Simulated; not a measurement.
# Al: other elements on the same sites, part 2 of 3

What happens to the structure of Al under Al → In; Al → Si? Each swap replaces an element on all its sites; cell and atoms are relaxed again.

DFT PBE+D3(BJ), scalar-relativistic, plane waves, PAW.

### Step 8. The relaxation (Si)

input.yaml

```yaml
crystal:
  lattice:
    - [2.6491073082, 0.0, 0.0]
    - [-1.3245536541, 2.2941942262, 0.0]
    - [0.0, 0.0, 4.4183520424]
  atoms:
    - { symbol: Si, position: [0.6666666667, 0.3333333333, 0.75] }
    - { symbol: Si, position: [0.3333333333, 0.6666666667, 0.25] }
basis:
  ecutwfc: 420
kpoints:
  mp_grid: { grid: [18, 18, 10] }
hamiltonian:
  xc: pbe
  dispersion: d3bj
scf:
  occupations: { method: gaussian, width: 0.1 }
output:
  forces: true
  stress: true
  eigenvalues: true
relax:
  adjacent_minimum: "off"
  f_tol: 0.01
  max_steps: 60
  cell: { stress_tol: 0.1 }
```

On the command line:

```bash
dft run input.yaml --threads 1 --pin off --max-ram 2560MiB --backend cpu --events-out ev --progress --plain --runs-dir out
```

What it wrote:

```text
Warning: RAYON_NUM_THREADS=1 ignored (pool sized by the plan → 1); use --threads N
Engine: dft, aarch64-unknown-linux-gnu
Pseudopotentials: kind: paw
Pseudopotential: Si, paw, valence charge 4, recommended cutoff 420 eV (normal), Si.paw
Functional definition: PBE
  parameter kappa = 0.804
  parameter beta = 0.06672455060314922
  exchange = pbe_x(kappa = kappa, mu = beta*pi^2/3)
  correlation = pbe_c(beta = beta)
Crystal: 2 atoms, lattice volume = 26.853 Å³
Basis set: ecut = 420 eV, 549 PW (Γ), exchange–correlation on 36×36×60 points (8 copies of the dense FFT grid, shifted against one another)
Bands: 8, of which v1, the nominal top of the filled ones, is band 4 counted from 1 (3 counted from 0)
Symmetry: 24 space group operations
Space group: P63/mmc (ITA 194), of the structure as read, at distance tolerance 3.0e-5 Å
k-points: 222 of 3240
Non-local potential: Si, projectors of the file, l = 0: 2, l = 1: 2, l = 2: 2
PAW form: soft (Blöchl's): semilocal exchange-correlation on the pseudo side does not see the compensation charge
PAW one-centre angular grid: Si, 110 points (default); XC on 64 Gauss nodes
Initial density: superposition of atomic densities (neutral atoms: chi_scale 0, normalization atom), corrected by the library's trained network
Initial wavefunctions: pseudopotential atomic-orbital guess
Functional: x = pbe(κ = 0.804, μ = 0.2195149727645171), c = pbe(β = 0.06672455060314922)
SCF iter   1: F=—  HF=-1271.502137 eV  |F-HF|=—  |Δ(HF+E_count)|=         —  Δρ=3.63e-3  dr2=2.04e-3  ethr=1.77e-3  ⟨swp⟩=5.1  Hψ=13474  notcnv=0
preconditioner: auto → none  [metal: Δε(μ)=0.016 eV  Ē_g=10.558 eV  σ=0.100 eV  W_gap=0.09  n_scr=2 (ndim 8)  ℏωp=20.3 eV  f_vac=0.000  D(μ)=0.92/eV (n_scr^D=2)  sad-step TF]
SCF iter   2: F=—  HF=-1271.502386 eV  |F-HF|=—  |Δ(HF+E_count)|=   2.50e-4  Δρ=2.21e-3  dr2=7.76e-4  ethr=2.54e-5  ⟨swp⟩=1.1  Hψ=3588  notcnv=0
SCF iter   3: F=—  HF=-1271.502471 eV  |F-HF|=—  |Δ(HF+E_count)|=   8.45e-5  Δρ=7.16e-5  dr2=4.68e-7  ethr=9.71e-6  ⟨swp⟩=1.8  Hψ=2318  notcnv=0
SCF iter   4: F=—  HF=-1271.502464 eV  |F-HF|=—  |Δ(HF+E_count)|=   6.56e-6  Δρ=1.32e-5  dr2=1.13e-8  ethr=5.85e-9  ⟨swp⟩=2.1  Hψ=2582  notcnv=0
iter 5 did not close the SCF: its close was put off for the readings that it lacked (scf_convergence_deferred on its scf_iter line)
SCF iter   5: F=-1271.502464 eV  HF=-1271.502464 eV  |F-HF|=1.03e-10  |Δ(HF+E_count)|=   2.14e-8  Δρ=1.41e-6  dr2=2.68e-10  ethr=1.42e-10  ⟨swp⟩=2.2  Hψ=2585  notcnv=0
SCF iter   6: F=-1271.502464 eV  HF=-1271.502464 eV  |F-HF|=4.55e-13  |Δ(HF+E_count)|=  1.23e-10  Δρ=1.11e-7  dr2=1.54e-12  ethr=3.35e-12  ⟨swp⟩=1.9  Hψ=6184  notcnv=0
SCF 1 converged in 6 iterations: F = -1271.502464 eV  dr2 = 1.54e-12
relax step   1: F+E_penalty+E_count = -1271.50246445 eV  Δ(F+E_penalty+E_count) = +0.000e0 eV  max|allowed force component| = 4.626e-17 eV/Å  Δτ_max = 0.0000 Å  P = +1.037 GPa  Ω = 26.853 Å³  (6 SCF iters, dr2 threshold 1.00e-7 eV, accepted)
Crystal: 2 atoms, lattice volume = 27.034 Å³
Initial density: handed on by an earlier stage of this run
Initial wavefunctions: those handed on with the density
iter 1 solved again at ethr=1.48e-6 eV; its pass at ethr=3.10e-3 eV (dr2=1.19e-4 eV) is discarded
SCF iter   1: F=—  HF=-1271.504985 eV  |F-HF|=—  |Δ(HF+E_count)|=         —  Δρ=6.50e-4  dr2=1.24e-4  ethr=1.48e-6  ⟨swp⟩=2.3  Hψ=14623  notcnv=0
preconditioner: auto → none  [metal: Δε(μ)=0.019 eV  Ē_g=10.512 eV  σ=0.100 eV  W_gap=0.11  n_scr=2 (ndim 8)  ℏωp=20.2 eV  f_vac=0.000  D(μ)=0.89/eV (n_scr^D=2)]
SCF iter   2: F=—  HF=-1271.504929 eV  |F-HF|=—  |Δ(HF+E_count)|=   5.58e-5  Δρ=2.42e-4  dr2=1.67e-5  ethr=1.48e-6  ⟨swp⟩=1.0  Hψ=1776  notcnv=0
iter 3 did not close the SCF: its close was put off for the readings that it lacked (scf_convergence_deferred on its scf_iter line)
SCF iter   3: F=-1271.504922 eV  HF=-1271.504922 eV  |F-HF|=3.60e-9  |Δ(HF+E_count)|=   7.00e-6  Δρ=1.61e-5  dr2=3.54e-8  ethr=2.08e-7  ⟨swp⟩=1.8  Hψ=2364  notcnv=0
iter 4 did not close the SCF: its close was put off for the readings that it lacked (scf_convergence_deferred on its scf_iter line)
SCF iter   4: F=-1271.504922 eV  HF=-1271.504922 eV  |F-HF|=1.76e-10  |Δ(HF+E_count)|=  4.82e-10  Δρ=1.45e-6  dr2=4.97e-10  ethr=4.43e-10  ⟨swp⟩=2.3  Hψ=2654  notcnv=0
iter 5 did not close the SCF: its close was put off for the readings that it lacked (scf_convergence_deferred on its scf_iter line)
SCF iter   5: F=-1271.504922 eV  HF=-1271.504922 eV  |F-HF|=6.82e-12  |Δ(HF+E_count)|=  1.42e-10  Δρ=3.15e-7  dr2=1.30e-11  ethr=6.21e-12  ⟨swp⟩=2.1  Hψ=2651  notcnv=0
SCF iter   6: F=-1271.504922 eV  HF=-1271.504922 eV  |F-HF|=0.00e0  |Δ(HF+E_count)|=  7.96e-12  Δρ=2.09e-8  dr2=5.33e-14  ethr=1.00e-12  ⟨swp⟩=1.0  Hψ=4440  notcnv=0
SCF 2 converged in 6 iterations: F = -1271.504922 eV  dr2 = 5.33e-14
relax step   2: F+E_penalty+E_count = -1271.50492246 eV  Δ(F+E_penalty+E_count) = -2.458e-3 eV  max|allowed force component| = 5.274e-16 eV/Å  Δτ_max = 0.0000 Å  P = +0.382 GPa  Ω = 27.034 Å³  energy of the carried Pulay correction = -4.498e-5 eV  (6 SCF iters, dr2 threshold 2.00e-7 eV, accepted)
Crystal: 2 atoms, lattice volume = 27.232 Å³
iter 1 solved again at ethr=1.38e-5 eV; its pass at ethr=3.10e-3 eV (dr2=1.11e-3 eV) is discarded
SCF iter   1: F=—  HF=-1271.506617 eV  |F-HF|=—  |Δ(HF+E_count)|=         —  Δρ=1.93e-3  dr2=1.15e-3  ethr=1.38e-5  ⟨swp⟩=1.4  Hψ=15255  notcnv=0
preconditioner: auto → none  [metal: Δε(μ)=0.090 eV  Ē_g=10.469 eV  σ=0.100 eV  W_gap=0.43  n_scr=2 (ndim 8)  ℏωp=20.1 eV  f_vac=0.000  D(μ)=0.62/eV (n_scr^D=2)]
SCF iter   2: F=—  HF=-1271.506226 eV  |F-HF|=—  |Δ(HF+E_count)|=   3.91e-4  Δρ=7.07e-4  dr2=1.50e-4  ethr=1.38e-5  ⟨swp⟩=1.0  Hψ=1780  notcnv=0
SCF iter   3: F=—  HF=-1271.506141 eV  |F-HF|=—  |Δ(HF+E_count)|=   8.47e-5  Δρ=4.49e-5  dr2=2.39e-7  ethr=1.88e-6  ⟨swp⟩=2.0  Hψ=2458  notcnv=0
iter 4 did not close the SCF: its close was put off for the readings that it lacked (scf_convergence_deferred on its scf_iter line)
SCF iter   4: F=-1271.506141 eV  HF=-1271.506141 eV  |F-HF|=1.90e-9  |Δ(HF+E_count)|=   1.11e-7  Δρ=4.54e-6  dr2=5.11e-9  ethr=2.99e-9  ⟨swp⟩=2.3  Hψ=2621  notcnv=0
iter 5 did not close the SCF: its close was put off for the readings that it lacked (scf_convergence_deferred on its scf_iter line)
SCF iter   5: F=-1271.506141 eV  HF=-1271.506141 eV  |F-HF|=2.32e-11  |Δ(HF+E_count)|=   1.13e-9  Δρ=5.60e-7  dr2=3.39e-11  ethr=6.38e-11  ⟨swp⟩=2.0  Hψ=2558  notcnv=0
SCF iter   6: F=-1271.506141 eV  HF=-1271.506141 eV  |F-HF|=0.00e0  |Δ(HF+E_count)|=  2.52e-11  Δρ=5.17e-8  dr2=2.70e-13  ethr=1.00e-12  ⟨swp⟩=1.0  Hψ=4479  notcnv=0
SCF 3 converged in 6 iterations: F = -1271.506141 eV  dr2 = 2.70e-13
relax step   3: F+E_penalty+E_count = -1271.50614132 eV  Δ(F+E_penalty+E_count) = -1.219e-3 eV  max|allowed force component| = 3.886e-16 eV/Å  Δτ_max = 0.0000 Å  P = -0.292 GPa  Ω = 27.232 Å³  energy of the carried Pulay correction = -1.014e-4 eV  (6 SCF iters, dr2 threshold 2.00e-7 eV, accepted)
Crystal: 2 atoms, lattice volume = 27.150 Å³
iter 1 solved again at ethr=1.83e-6 eV; its pass at ethr=3.10e-3 eV (dr2=1.47e-4 eV) is discarded
SCF iter   1: F=—  HF=-1271.506761 eV  |F-HF|=—  |Δ(HF+E_count)|=         —  Δρ=7.23e-4  dr2=1.58e-4  ethr=1.83e-6  ⟨swp⟩=2.3  Hψ=14768  notcnv=0
preconditioner: auto → none  [metal: Δε(μ)=0.006 eV  Ē_g=10.487 eV  σ=0.100 eV  W_gap=0.03  n_scr=2 (ndim 8)  ℏωp=20.2 eV  f_vac=0.000  D(μ)=0.75/eV (n_scr^D=2)]
SCF iter   2: F=—  HF=-1271.506685 eV  |F-HF|=—  |Δ(HF+E_count)|=   7.60e-5  Δρ=2.61e-4  dr2=2.00e-5  ethr=1.83e-6  ⟨swp⟩=1.0  Hψ=1808  notcnv=0
iter 3 did not close the SCF: its close was put off for the readings that it lacked (scf_convergence_deferred on its scf_iter line)
SCF iter   3: F=-1271.506677 eV  HF=-1271.506677 eV  |F-HF|=1.26e-8  |Δ(HF+E_count)|=   7.51e-6  Δρ=1.85e-5  dr2=3.85e-8  ethr=2.49e-7  ⟨swp⟩=1.8  Hψ=2347  notcnv=0
iter 4 did not close the SCF: its close was put off for the readings that it lacked (scf_convergence_deferred on its scf_iter line)
SCF iter   4: F=-1271.506677 eV  HF=-1271.506677 eV  |F-HF|=1.14e-10  |Δ(HF+E_count)|=   1.52e-8  Δρ=1.12e-6  dr2=3.32e-10  ethr=4.81e-10  ⟨swp⟩=2.1  Hψ=2518  notcnv=0
iter 5 did not close the SCF: its close was put off for the readings that it lacked (scf_convergence_deferred on its scf_iter line)
SCF iter   5: F=-1271.506677 eV  HF=-1271.506677 eV  |F-HF|=2.96e-12  |Δ(HF+E_count)|=  9.85e-11  Δρ=1.64e-7  dr2=2.47e-12  ethr=4.14e-12  ⟨swp⟩=2.1  Hψ=2499  notcnv=0
SCF iter   6: F=-1271.506677 eV  HF=-1271.506677 eV  |F-HF|=0.00e0  |Δ(HF+E_count)|=  2.96e-12  Δρ=1.79e-8  dr2=3.00e-14  ethr=1.00e-12  ⟨swp⟩=1.0  Hψ=4440  notcnv=0
SCF 4 converged in 6 iterations: F = -1271.506677 eV  dr2 = 3.00e-14
relax step   4: F+E_penalty+E_count = -1271.50667714 eV  Δ(F+E_penalty+E_count) = -5.358e-4 eV  max|allowed force component| = 4.718e-16 eV/Å  Δτ_max = 0.0000 Å  P = -0.004 GPa  Ω = 27.150 Å³  energy of the carried Pulay correction = -7.831e-5 eV  (6 SCF iters, dr2 threshold 2.00e-7 eV, accepted)
Basis set: ecut = 420 eV, 549 PW (Γ), exchange–correlation on 36×36×64 points (8 copies of the dense FFT grid, shifted against one another)
Initial wavefunctions: pseudopotential atomic-orbital guess (no wavefunctions were taken with the density)
iter 1 solved again at ethr=1.34e-9 eV; its pass at ethr=3.10e-3 eV (dr2=1.07e-7 eV) is discarded
SCF iter   1: F=—  HF=-1271.506785 eV  |F-HF|=—  |Δ(HF+E_count)|=         —  Δρ=1.88e-5  dr2=7.89e-9  ethr=1.34e-9  ⟨swp⟩=3.5  Hψ=19737  notcnv=0
preconditioner: auto → none  [metal: Δε(μ)=0.005 eV  Ē_g=10.487 eV  σ=0.100 eV  W_gap=0.03  n_scr=2 (ndim 8)  ℏωp=20.2 eV  f_vac=0.000  D(μ)=0.75/eV (n_scr^D=2)]
SCF iter   2: F=—  HF=-1271.506784 eV  |F-HF|=—  |Δ(HF+E_count)|=   1.18e-6  Δρ=9.83e-6  dr2=2.20e-9  ethr=9.87e-11  ⟨swp⟩=2.0  Hψ=2676  notcnv=0
SCF iter   3: F=—  HF=-1271.506784 eV  |F-HF|=—  |Δ(HF+E_count)|=   2.45e-8  Δρ=1.79e-6  dr2=8.58e-11  ethr=2.75e-11  ⟨swp⟩=2.2  Hψ=2608  notcnv=0
iter 4 did not close the SCF: its close was put off for the readings that it lacked (scf_convergence_deferred on its scf_iter line)
SCF iter   4: F=-1271.506784 eV  HF=-1271.506784 eV  |F-HF|=1.59e-12  |Δ(HF+E_count)|=  8.32e-10  Δρ=1.96e-7  dr2=8.54e-12  ethr=1.07e-12  ⟨swp⟩=2.0  Hψ=2649  notcnv=0
iter 5 did not close the SCF: its close was put off for the readings that it lacked (scf_convergence_deferred on its scf_iter line)
SCF iter   5: F=-1271.506784 eV  HF=-1271.506784 eV  |F-HF|=2.27e-13  |Δ(HF+E_count)|=  9.09e-13  Δρ=2.96e-8  dr2=1.14e-13  ethr=1.00e-12  ⟨swp⟩=1.0  Hψ=1776  notcnv=0
iter 6 did not close the SCF: its close was put off for the readings that it lacked (scf_convergence_deferred on its scf_iter line)
SCF iter   6: F=-1271.506784 eV  HF=-1271.506784 eV  |F-HF|=6.82e-13  |Δ(HF+E_count)|=  4.55e-13  Δρ=6.06e-9  dr2=7.92e-15  ethr=1.00e-12  ⟨swp⟩=1.0  Hψ=1776  notcnv=0
iter 7 did not close the SCF: its close was put off for the readings that it lacked (scf_convergence_deferred on its scf_iter line)
SCF iter   7: F=-1271.506784 eV  HF=-1271.506784 eV  |F-HF|=4.55e-13  |Δ(HF+E_count)|=    0.00e0  Δρ=8.77e-10  dr2=9.15e-17  ethr=1.00e-12  ⟨swp⟩=1.0  Hψ=1776  notcnv=0
SCF iter   8: F=-1271.506784 eV  HF=-1271.506784 eV  |F-HF|=1.36e-12  |Δ(HF+E_count)|=    0.00e0  Δρ=3.08e-10  dr2=1.73e-17  ethr=1.00e-12  ⟨swp⟩=1.0  Hψ=4440  notcnv=0
SCF 5 converged in 8 iterations: F = -1271.506784 eV  dr2 = 1.73e-17
relax step   5: F+E_penalty+E_count = -1271.50678398 eV  Δ(F+E_penalty+E_count) = -1.068e-4 eV  max|allowed force component| = 4.718e-16 eV/Å  Δτ_max = 0.0000 Å  P = +0.002 GPa  Ω = 27.150 Å³  stress off target by 1.17e-1 GPa  SCF on the basis re-selected at this cell (its energy is not comparable with the rows above)  (8 SCF iters)
basis re-selected at this cell: Δ(F+E_penalty+E_count) = -1.068e-4 eV, ΔP = +0.007 GPa vs the last step (what re-selecting the basis moved, of the pressure what is left beyond the Pulay correction that the steps carried, after the strain that the cell walked since its last selection, with what the two solves' SCF thresholds leave and, on support functions, any second-order correction that the steps lacked; it is no measure of the basis error at this ecutwfc). The dense FFT grid was sized anew with the basis: this SCF ran on 18×18×32 points, the steps before it on 18×18×30, so part of this shift can come from that change (see relax.cell in the input reference). This SCF's stress stands 1.17e-1 GPa from its target on what of the cell is left free (relax.cell.stress_tol is 1.00e-1 GPa) and its largest allowed force component is 4.72e-16 eV/Å (relax.f_tol is 1.00e-2 eV/Å): not within both, so this SCF does not close the relaxation
Crystal: 2 atoms, lattice volume = 27.153 Å³
iter 1 solved again at ethr=3.52e-8 eV; its pass at ethr=3.10e-3 eV (dr2=2.82e-6 eV) is discarded
SCF iter   1: F=—  HF=-1271.506803 eV  |F-HF|=—  |Δ(HF+E_count)|=         —  Δρ=1.01e-4  dr2=3.04e-6  ethr=3.52e-8  ⟨swp⟩=2.3  Hψ=14474  notcnv=0
preconditioner: auto → none  [metal: Δε(μ)=0.023 eV  Ē_g=10.486 eV  σ=0.100 eV  W_gap=0.13  n_scr=2 (ndim 8)  ℏωp=20.2 eV  f_vac=0.000  D(μ)=0.73/eV (n_scr^D=2)]
SCF iter   2: F=—  HF=-1271.506801 eV  |F-HF|=—  |Δ(HF+E_count)|=   2.59e-6  Δρ=3.79e-5  dr2=4.18e-7  ethr=3.52e-8  ⟨swp⟩=1.0  Hψ=1776  notcnv=0
iter 3 did not close the SCF: its close was put off for the readings that it lacked (scf_convergence_deferred on its scf_iter line)
SCF iter   3: F=-1271.506800 eV  HF=-1271.506800 eV  |F-HF|=2.64e-10  |Δ(HF+E_count)|=   1.56e-7  Δρ=2.68e-6  dr2=8.72e-10  ethr=5.23e-9  ⟨swp⟩=1.8  Hψ=2321  notcnv=0
iter 4 did not close the SCF: its close was put off for the readings that it lacked (scf_convergence_deferred on its scf_iter line)
SCF iter   4: F=-1271.506800 eV  HF=-1271.506800 eV  |F-HF|=1.14e-12  |Δ(HF+E_count)|=  2.91e-10  Δρ=3.27e-7  dr2=1.93e-11  ethr=1.09e-11  ⟨swp⟩=2.1  Hψ=2502  notcnv=0
iter 5 did not close the SCF: its close was put off for the readings that it lacked (scf_convergence_deferred on its scf_iter line)
SCF iter   5: F=-1271.506800 eV  HF=-1271.506800 eV  |F-HF|=2.27e-13  |Δ(HF+E_count)|=  2.27e-13  Δρ=5.61e-8  dr2=2.22e-13  ethr=1.00e-12  ⟨swp⟩=1.0  Hψ=1787  notcnv=0
SCF iter   6: F=-1271.506800 eV  HF=-1271.506800 eV  |F-HF|=6.82e-13  |Δ(HF+E_count)|=  4.55e-13  Δρ=2.75e-9  dr2=1.24e-15  ethr=1.00e-12  ⟨swp⟩=1.0  Hψ=4440  notcnv=0
SCF 6 converged in 6 iterations: F = -1271.506800 eV  dr2 = 1.24e-15
relax step   6: F+E_penalty+E_count = -1271.50680049 eV  Δ(F+E_penalty+E_count) = -1.651e-5 eV  max|allowed force component| = 5.274e-16 eV/Å  Δτ_max = 0.0000 Å  P = -0.004 GPa  Ω = 27.153 Å³  energy of the carried Pulay correction = -1.275e-6 eV  (6 SCF iters, dr2 threshold 3.43e-8 eV, accepted)
iter 1 solved again at ethr=1.29e-9 eV; its pass at ethr=3.10e-3 eV (dr2=1.03e-7 eV) is discarded
SCF iter   1: F=—  HF=-1271.506805 eV  |F-HF|=—  |Δ(HF+E_count)|=         —  Δρ=2.01e-6  dr2=6.61e-10  ethr=1.29e-9  ⟨swp⟩=3.6  Hψ=19749  notcnv=0
SCF iter   2: F=—  HF=-1271.506803 eV  |F-HF|=—  |Δ(HF+E_count)|=   1.56e-6  Δρ=1.28e-6  dr2=2.56e-10  ethr=8.26e-12  ⟨swp⟩=3.4  Hψ=3484  notcnv=0
SCF iter   3: F=—  HF=-1271.506803 eV  |F-HF|=—  |Δ(HF+E_count)|=  2.14e-11  Δρ=8.77e-7  dr2=9.97e-11  ethr=3.20e-12  ⟨swp⟩=1.0  Hψ=1776  notcnv=0
iter 4 did not close the SCF: its close was put off for the readings that it lacked (scf_convergence_deferred on its scf_iter line)
SCF iter   4: F=-1271.506803 eV  HF=-1271.506803 eV  |F-HF|=3.64e-12  |Δ(HF+E_count)|=  6.62e-11  Δρ=1.98e-7  dr2=8.67e-12  ethr=1.25e-12  ⟨swp⟩=2.3  Hψ=2596  notcnv=0
iter 5 did not close the SCF: its close was put off for the readings that it lacked (scf_convergence_deferred on its scf_iter line)
SCF iter   5: F=-1271.506803 eV  HF=-1271.506803 eV  |F-HF|=6.82e-13  |Δ(HF+E_count)|=  1.14e-12  Δρ=1.35e-7  dr2=3.43e-12  ethr=1.00e-12  ⟨swp⟩=1.0  Hψ=1776  notcnv=0
iter 6 did not close the SCF: its close was put off for the readings that it lacked (scf_convergence_deferred on its scf_iter line)
SCF iter   6: F=-1271.506803 eV  HF=-1271.506803 eV  |F-HF|=4.55e-13  |Δ(HF+E_count)|=  4.55e-13  Δρ=7.18e-8  dr2=9.02e-13  ethr=1.00e-12  ⟨swp⟩=1.0  Hψ=1776  notcnv=0
iter 7 did not close the SCF: its close was put off for the readings that it lacked (scf_convergence_deferred on its scf_iter line)
SCF iter   7: F=-1271.506803 eV  HF=-1271.506803 eV  |F-HF|=0.00e0  |Δ(HF+E_count)|=    0.00e0  Δρ=4.12e-8  dr2=2.93e-13  ethr=1.00e-12  ⟨swp⟩=1.0  Hψ=1776  notcnv=0
SCF iter   8: F=-1271.506803 eV  HF=-1271.506803 eV  |F-HF|=2.27e-13  |Δ(HF+E_count)|=    0.00e0  Δρ=1.90e-8  dr2=6.20e-14  ethr=1.00e-12  ⟨swp⟩=1.0  Hψ=4452  notcnv=0
SCF 7 converged in 8 iterations: F = -1271.506803 eV  dr2 = 6.20e-14
relax step   7: F+E_penalty+E_count = -1271.50680296 eV  Δ(F+E_penalty+E_count) = -2.475e-6 eV  max|allowed force component| = 5.274e-16 eV/Å  Δτ_max = 0.0000 Å  P = -0.003 GPa  Ω = 27.153 Å³  stress off target by 3.83e-2 GPa  SCF on the basis re-selected at this cell (its energy is not comparable with the rows above)  (8 SCF iters)
basis re-selected at this cell: Δ(F+E_penalty+E_count) = -2.475e-6 eV, ΔP = +0.000 GPa vs the last step (what re-selecting the basis moved, of the pressure what is left beyond the Pulay correction that the steps carried, after the strain that the cell walked since its last selection, with what the two solves' SCF thresholds leave and, on support functions, any second-order correction that the steps lacked; it is no measure of the basis error at this ecutwfc). This SCF's stress stands 3.83e-2 GPa from its target on what of the cell is left free (relax.cell.stress_tol is 1.00e-1 GPa) and its largest allowed force component is 5.27e-16 eV/Å (relax.f_tol is 1.00e-2 eV/Å): within both
SCF converged after 8 iterations
Free energy (F): -1271.506803 eV
Harris-Foulkes:  -1271.506803 eV  (|F-HF|=2.27e-13)
Internal energy: -1271.503170 eV  (E = F + TS)
E sigma→0 (E₀):  -1271.504987 eV
Entropy (-TS):   -0.003632 eV (-1.816 meV/atom)
Fermi energy:    11.619435 eV
--- Per-component energies (eV) ---
  E_band       = 45.458300
  E_kinetic    = 84.778709
  E_local      = 9.683211  (includes V_loc(G=0)·N_el)
  E_nonlocal   = 50.726570
  E_hartree    = 0.696482
  E_xc         = -113.147479
  E_vxc        = -97.162850  (∫ρ·V_xc dr)
  E_paw        = -1024.470818  (= ΣΔE_a)
  E_vpaw       = -3.960318  (= ΣTr[D̂ρ^β])
  E_aug_tail   = 0.000013  (compensation charges beyond the density's cutoff)
  E_ewald      = -278.854188
  E_disp       = -0.915669  (pairwise vdW)
  E_smearing   = -0.003632  (= −TS)
  E_closure    = 0.000000  (closes the sum)
  Σ components = -1271.506803   (vs F -1271.506803, Δ=0.00e0)
--- Forces (eV/Å), atoms counted from 1 ---
  atom   1  Si    -0.00000000     0.00000000    -0.00000000
  atom   2  Si     0.00000000    -0.00000000     0.00000000
  max |Σ_I F_I| component: 7.40e-17 eV/Å
--- Stress (GPa, compression-positive) ---
       -0.024293      -0.000000      -0.000000
        0.000000      -0.024293       0.000000
       -0.000000       0.000000       0.038278
  P = ⅓ Tr σ = -0.0034 GPa (-0.034 kbar)
--- Band table (eV; the first three rows and the last of 222) ---
  k-point 0: bands = ["-3.4326", "3.1738", "4.0586", "21.0687", "21.0687", "22.2300", "22.2300", "22.4621"]
  k-point 1: bands = ["-3.3612", "2.2285", "5.1325", "20.4597", "21.1264", "21.1264", "22.2883", "22.2883"]
  k-point 2: bands = ["-3.1469", "1.0751", "6.6711", "18.3211", "21.2992", "21.2992", "22.4593", "22.4593"]
  k-point 221: bands = ["6.8161", "6.8161", "7.5283", "7.5283", "7.7924", "7.7924", "18.8985", "18.8985"]
--- Relaxed structure (5 steps of the walk, 5 accepted, 2 SCFs on fresh bases) ---
  F+E_penalty+E_count = -1271.50680296 eV   max|allowed force component| = 5.274e-16 eV/Å   (the final SCF, on the basis selected at the relaxed cell)
  cell:  # Å, volume = 27.1528 Å³
    - [2.6376935432989885, -5.452407062346551e-32, -1.1358441897994246e-34]
    - [-1.3188467716494943, 2.2843096158951135, -6.1403283060857375e-33]
    - [-1.8944342044473651e-34, -1.1934935488018401e-32, 4.506453914089241]
  atoms:
    - { symbol: Si, position: [0.6666666666666666, 0.3333333333333333, 0.7500000000000001] }
    - { symbol: Si, position: [0.3333333333333333, 0.6666666666666666, 0.25] }
```

Run time: 25 s. Hardware: 1 thread of Arm Neoverse V1, shared host; peak memory 0.33 GiB.

Relaxation path:

```csv
step,E - E(step 1) (eV/cell),largest force component (eV/Å),pressure (GPa),volume (Å³)
1,0.0000,0.0000,1.04,26.85
2,-0.0025,0.0000,0.38,27.03
3,-0.0037,0.0000,-0.29,27.23
4,-0.0042,0.0000,0.00,27.15
5,-0.0043,0.0000,0.00,27.15
6,-0.0043,0.0000,0.00,27.15
7,-0.0043,0.0000,0.00,27.15
```

Step 1 is the start. Steps 5, 7 each repeat the geometry before them on a plane-wave basis chosen anew, so the energy can jump there without any move.

|  | before | after | change |
| --- | --- | --- | --- |
| a (Å) | 2.649 | 2.638 | -0.4 % |
| b (Å) | 2.649 | 2.638 | -0.4 % |
| c (Å) | 4.418 | 4.506 | +2.0 % |
| volume (Å³/atom) | 13.43 | 13.58 | +1.1 % |
| shortest distance (Å) | 2.649 | 2.638 | -0.4 % |
| space group (0.01 Å) | P6_3/mmc | P6_3/mmc | same |

The run keeps the 24 symmetry operations of the start, so it could not have lowered the symmetry.

(Continued in part 3 of 3.)
